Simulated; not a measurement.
# CH4AlB2Cl: single points with varied inputs, part 2 of 2

Gaussian basis; the settings change from run to run.

## 7. revPBE0/def2-mTZVPP

Set apart from the defaults: D3(BJ) dispersion.

in.yaml

```yaml
crystal:
  periodic: [false, false, false]
  atoms:
    - {symbol: Cl, position_ang: [-1.787629, -2.633807, 0.360748]}
    - {symbol: B, position_ang: [-0.850429, -1.190338, 0.371268]}
    - {symbol: B, position_ang: [0.753091, -0.754327, 0.147366]}
    - {symbol: C, position_ang: [0.795455, 0.522769, -0.644227]}
    - {symbol: Al, position_ang: [-0.863073, 0.914042, 0.442925]}
    - {symbol: H, position_ang: [1.698721, -1.092664, 0.803692]}
    - {symbol: H, position_ang: [1.683897, 1.078432, -0.923501]}
    - {symbol: H, position_ang: [-0.021475, 0.725347, -1.393557]}
    - {symbol: H, position_ang: [-1.320059, 2.384247, 0.818285]}
basis:
  gaussian: {orbitals: def2-mTZVPP}
hamiltonian: {xc: {name: revPBE0}, dispersion: d3bj}
output: {forces: true}
```

Run with:

```sh
> dft run in.yaml --threads 2 --pin off --events-out ev --progress --plain --max-ram 4352MiB
```

The log of the run (excerpt; [...] marks lines left out):

```text
Functional definition: revPBE0
  name "revPBE0"
  cite "Zhang & Yang, Phys. Rev. Lett. 80, 890 (1998) doi:10.1103/PhysRevLett.80.890"
  cite "Adamo & Barone, J. Chem. Phys. 110, 6158 (1999) doi:10.1063/1.478522"
  cite "Perdew, Burke & Ernzerhof, Phys. Rev. Lett. 77, 3865 (1996) doi:10.1103/PhysRevLett.77.3865"
[...]
1154 factors; integrals over basis functions are off by at most 1.3e-3 eV
[...]
mean field -21570.15110348 eV, -792.6884322795 hartree, gradient 7.4e-5 eV, S^2 0.000000; 0 other end points of the search recorded, 0 dependent functions left out
[...]
reference -21570.15115013 eV, -792.6884339938 hartree; 25, 25 occupied and 101, 101 virtual orbitals, 1154 factors
Total energy: -21570.59379754 eV, -792.7047009859 hartree
Atom 0 at    -1.787629    -2.633807     0.360748 Å, force    -0.134946    -0.202960     0.002391 eV/Å
Atom 1 at    -0.850429    -1.190338     0.371268 Å, force     0.080845     0.118298    -0.007613 eV/Å
Atom 2 at     0.753091    -0.754327     0.147366 Å, force     0.159157    -0.173681    -0.001875 eV/Å
Atom 3 at     0.795455     0.522769    -0.644227 Å, force    -0.002143     0.057406    -0.094923 eV/Å
Atom 4 at    -0.863073     0.914042     0.442925 Å, force    -0.141397     0.169656     0.109789 eV/Å
Atom 5 at     1.698721    -1.092664     0.803692 Å, force    -0.004441     0.008737     0.015299 eV/Å
Atom 6 at     1.683897     1.078432    -0.923501 Å, force     0.029281     0.019251     0.012777 eV/Å
Atom 7 at    -0.021475     0.725347    -1.393557 Å, force     0.016564    -0.017953    -0.029181 eV/Å
Atom 8 at    -1.320059     2.384247     0.818285 Å, force    -0.002920     0.021247    -0.006663 eV/Å
Dipole moment:    -0.063424     0.326173    -0.042161 e Å
```

It took 2.8 s on 2 threads of INTEL XEON PLATINUM 8581C at 2.10GHz, shared host; peak memory 0.27 GiB.

Largest force 0.247 eV/Å, dipole 1.61 D.

## 8. RPBE/x2c-TZVPPall

Options: D3(BJ) with three-body dispersion, high accuracy.

in.yaml, as its differences from that of step 7:

```diff
@@ -13,4 +13,5 @@
 basis:
-  gaussian: {orbitals: def2-mTZVPP}
-hamiltonian: {xc: {name: revPBE0}, dispersion: d3bj}
+  gaussian: {orbitals: x2c-TZVPPall}
+hamiltonian: {xc: {name: RPBE}, dispersion: d3bjatm}
+accuracy: high
 output: {forces: true}
```

Launched as before.

The log of the run (excerpt; [...] marks lines left out):

```text
Functional definition: RPBE
  name "RPBE"
  cite "Hammer, Hansen & Nørskov, Phys. Rev. B 59, 7413 (1999) doi:10.1103/PhysRevB.59.7413"
  cite "Perdew, Burke & Ernzerhof, Phys. Rev. Lett. 77, 3865 (1996) doi:10.1103/PhysRevLett.77.3865"
[...]
3898 factors; integrals over basis functions are off by at most 1.6e-8 eV
[...]
mean field -21625.03210284 eV, -794.7052718060 hartree, gradient 6.6e-8 eV, S^2 0.000000; 0 other end points of the search recorded, 0 dependent functions left out
[...]
reference -21625.03210702 eV, -794.7052719598 hartree; 25, 25 occupied and 208, 208 virtual orbitals, 3898 factors
Total energy: -21626.38834674 eV, -794.7551128504 hartree
Relativity: scalar
Atom 0 at    -1.787629    -2.633807     0.360748 Å, force    -0.159479    -0.228299     0.003342 eV/Å
Atom 1 at    -0.850429    -1.190338     0.371268 Å, force     0.147787     0.134002    -0.008669 eV/Å
Atom 2 at     0.753091    -0.754327     0.147366 Å, force    -0.102192    -0.256618     0.113723 eV/Å
Atom 3 at     0.795455     0.522769    -0.644227 Å, force     0.178161     0.129426    -0.132094 eV/Å
Atom 4 at    -0.863073     0.914042     0.442925 Å, force    -0.208634    -0.084041     0.066940 eV/Å
Atom 5 at     1.698721    -1.092664     0.803692 Å, force     0.130016    -0.037754     0.091451 eV/Å
Atom 6 at     1.683897     1.078432    -0.923501 Å, force     0.164854     0.100192    -0.064936 eV/Å
Atom 7 at    -0.021475     0.725347    -1.393557 Å, force    -0.144521     0.061746    -0.106609 eV/Å
Atom 8 at    -1.320059     2.384247     0.818285 Å, force    -0.005992     0.181345     0.036853 eV/Å
Dipole moment:    -0.054440     0.269205    -0.064615 e Å
```

Run time: 19 s. Hardware: 2 threads of INTEL XEON PLATINUM 8581C at 2.10GHz, shared host; peak memory 1.3 GiB.

Largest force 0.299 eV/Å, dipole 1.36 D.

## 9. revPBE/cc-pVDZ

This run has a grid of angular degree 23.

in.yaml, as its differences from that of step 8:

```diff
@@ -13,5 +13,4 @@
 basis:
-  gaussian: {orbitals: x2c-TZVPPall}
-hamiltonian: {xc: {name: RPBE}, dispersion: d3bjatm}
-accuracy: high
+  gaussian: {orbitals: cc-pVDZ, final_grid: {core_spheres: 8, valence_spheres: 7, degree: 23}}
+hamiltonian: {xc: {name: revPBE}}
 output: {forces: true}
```

Same command.

The log of the run (excerpt; [...] marks lines left out):

```text
Functional definition: revPBE
  name "revPBE"
  cite "Zhang & Yang, Phys. Rev. Lett. 80, 890 (1998) doi:10.1103/PhysRevLett.80.890"
  cite "Perdew, Burke & Ernzerhof, Phys. Rev. Lett. 77, 3865 (1996) doi:10.1103/PhysRevLett.77.3865"
[...]
1237 factors; their error is unknown
[...]
mean field -21569.13131201 eV, -792.6509556339 hartree, gradient 4.5e-5 eV, S^2 0.000000; 0 other end points of the search recorded, 0 dependent functions left out
[...]
reference -21569.13136334 eV, -792.6509575206 hartree; 25, 25 occupied and 73, 73 virtual orbitals, 1237 factors
Total energy: -21569.13136334 eV, -792.6509575206 hartree
Atom 0 at    -1.787629    -2.633807     0.360748 Å, force    -0.491155    -0.718235     0.014092 eV/Å
Atom 1 at    -0.850429    -1.190338     0.371268 Å, force     0.246120     0.240184     0.010385 eV/Å
Atom 2 at     0.753091    -0.754327     0.147366 Å, force    -0.127638    -0.348704     0.068497 eV/Å
Atom 3 at     0.795455     0.522769    -0.644227 Å, force     0.294675     0.091628    -0.123430 eV/Å
Atom 4 at    -0.863073     0.914042     0.442925 Å, force    -0.464656     0.111114     0.260635 eV/Å
Atom 5 at     1.698721    -1.092664     0.803692 Å, force     0.368849    -0.125567     0.245249 eV/Å
Atom 6 at     1.683897     1.078432    -0.923501 Å, force     0.508812     0.308987    -0.194573 eV/Å
Atom 7 at    -0.021475     0.725347    -1.393557 Å, force    -0.295565     0.110946    -0.345180 eV/Å
Atom 8 at    -1.320059     2.384247     0.818285 Å, force    -0.039441     0.329647     0.064323 eV/Å
Dipole moment:    -0.042911     0.271275    -0.080131 e Å
```

Wall time 0.9 s (2 threads of INTEL XEON PLATINUM 8581C at 2.10GHz, shared host).

Largest force 0.870 eV/Å, dipole 1.37 D.

## 10. SVWN5/def2-mTZVP

Options: multiplicity 3, atoms shaken by 0.08 Å, the search for lower states set to light.

in.yaml

```yaml
crystal:
  periodic: [false, false, false]
  atoms:
    - {symbol: Cl, position_ang: [-1.781103, -2.501301, 0.196711]}
    - {symbol: B, position_ang: [-0.802276, -1.354957, 0.404027]}
    - {symbol: B, position_ang: [0.737472, -0.734423, 0.059314]}
    - {symbol: C, position_ang: [0.673853, 0.392504, -0.729442]}
    - {symbol: Al, position_ang: [-0.835607, 0.827839, 0.426108]}
    - {symbol: H, position_ang: [1.834864, -1.139422, 0.841961]}
    - {symbol: H, position_ang: [1.605941, 1.242003, -0.940865]}
    - {symbol: H, position_ang: [-0.069602, 0.646642, -1.248110]}
    - {symbol: H, position_ang: [-1.322738, 2.551996, 0.784928]}
basis:
  gaussian: {orbitals: def2-mTZVP}
magnetization: {spin_polarized: true, initial_magnetization: 2}
hamiltonian: {xc: {name: SVWN5}}
scf: {lower_state_search: light}
output: {forces: true}
```

Same command.

The log of the run (excerpt; [...] marks lines left out):

```text
Functional definition: SVWN5
  name "SVWN5"
  cite "Dirac, Proc. Camb. Phil. Soc. 26, 376 (1930) doi:10.1017/S0305004100016108"
  cite "Slater, Phys. Rev. 81, 385 (1951) doi:10.1103/PhysRev.81.385"
  cite "Vosko, Wilk & Nusair, Can. J. Phys. 58, 1200 (1980) doi:10.1139/p80-159"
[...]
1168 factors; their error is unknown
[...]
mean field -21476.07111825 eV, -789.2310565919 hartree, gradient 1.2e-5 eV, S^2 2.002120; 0 other end points of the search recorded, 0 dependent functions left out
[...]
reference -21476.07116366 eV, -789.2310582607 hartree; 26, 24 occupied and 87, 89 virtual orbitals, 1168 factors
Total energy: -21476.07116366 eV, -789.2310582607 hartree
Atom 0 at    -1.781103    -2.501301     0.196711 Å, force    -5.005011    -6.121990    -0.669302 eV/Å
Atom 1 at    -0.802276    -1.354957     0.404027 Å, force     4.909769     6.156644     0.815241 eV/Å
Atom 2 at     0.737472    -0.734423     0.059314 Å, force     1.389107    -3.814583     4.229257 eV/Å
Atom 3 at     0.673853     0.392504    -0.729442 Å, force     9.523729     4.249099     1.212794 eV/Å
Atom 4 at    -0.835607     0.827839     0.426108 Å, force    -0.942813     1.199293     1.364747 eV/Å
Atom 5 at     1.834864    -1.139422     0.841961 Å, force    -2.059728     0.584826    -1.560705 eV/Å
Atom 6 at     1.605941     1.242003    -0.940865 Å, force    -2.281927    -2.363892     0.520364 eV/Å
Atom 7 at    -0.069602     0.646642    -1.248110 Å, force    -5.951254     1.909082    -5.765397 eV/Å
Atom 8 at    -1.322738     2.551996     0.784928 Å, force     0.418127    -1.798478    -0.146999 eV/Å
Dipole moment:    -0.282419    -0.006298    -0.044661 e Å
```

Run time: 1.5 s. Hardware: 2 threads of INTEL XEON PLATINUM 8581C at 2.10GHz, shared host.

Largest force 10.499 eV/Å, dipole 1.37 D, ⟨S²⟩ 2.002.

## 11. The runs in one table

```csv
level,charge,multiplicity,geometry,functions,energy (eV),time
PBE-QIDH/def2-TZVP,0,1,shaken,191,-21550.669,13 s
B2GP-PLYP/def2-SVP,0,1,shaken,98,-21551.781,4.6 s
revPBE0/pcseg-2,0,3,relaxed,214,-21616.130,7 s
revPBE/6-31G,0,1,scaled,61,-21566.998,0.8 s
revPBE/cc-pVTZ,0,1,relaxed,214,-21571.090,2.2 s
revPBE0/def2-mTZVPP,0,1,relaxed,126,-21570.594,2.8 s
RPBE/x2c-TZVPPall,0,1,relaxed,233,-21626.388,19 s
revPBE/cc-pVDZ,0,1,relaxed,98,-21569.131,0.9 s
SVWN5/def2-mTZVP,0,3,shaken,113,-21476.071,1.5 s
```

## 12. What came out

The summary covers parts 1 to 2.

| quantity | value |
| --- | --- |
| runs | 9 |
| quickest | revPBE/6-31G, 0.8 s |
| slowest | RPBE/x2c-TZVPPall, 19 s |
| spread of total energies, same state and geometry | 57.3 eV |
| dipole, same state and geometry | 1.36 to 1.61 D |

In words: Run time spans a factor of 23, from revPBE/6-31G to RPBE/x2c-TZVPPall. The jobs differ in tasks and options as well as level. Some of these runs are scalar-relativistic and others not, which shifts the totals of all-electron atoms past neon by eV; core potentials, where a basis has them, take the core out of the total altogether. At the PBE0-D4/def2-TZVP geometry and in the same state, runs without warnings or point charges leave forces up to 0.87 eV/Å (revPBE/cc-pVDZ), against 15.7 eV/Å where the atoms were moved. At that geometry and state the dipole changes by 19 % between the lowest and highest value.

Hardware used for the timed runs behind this: 2 threads of Intel Xeon Platinum 8581C. The machines were shared, and the program was a development build.
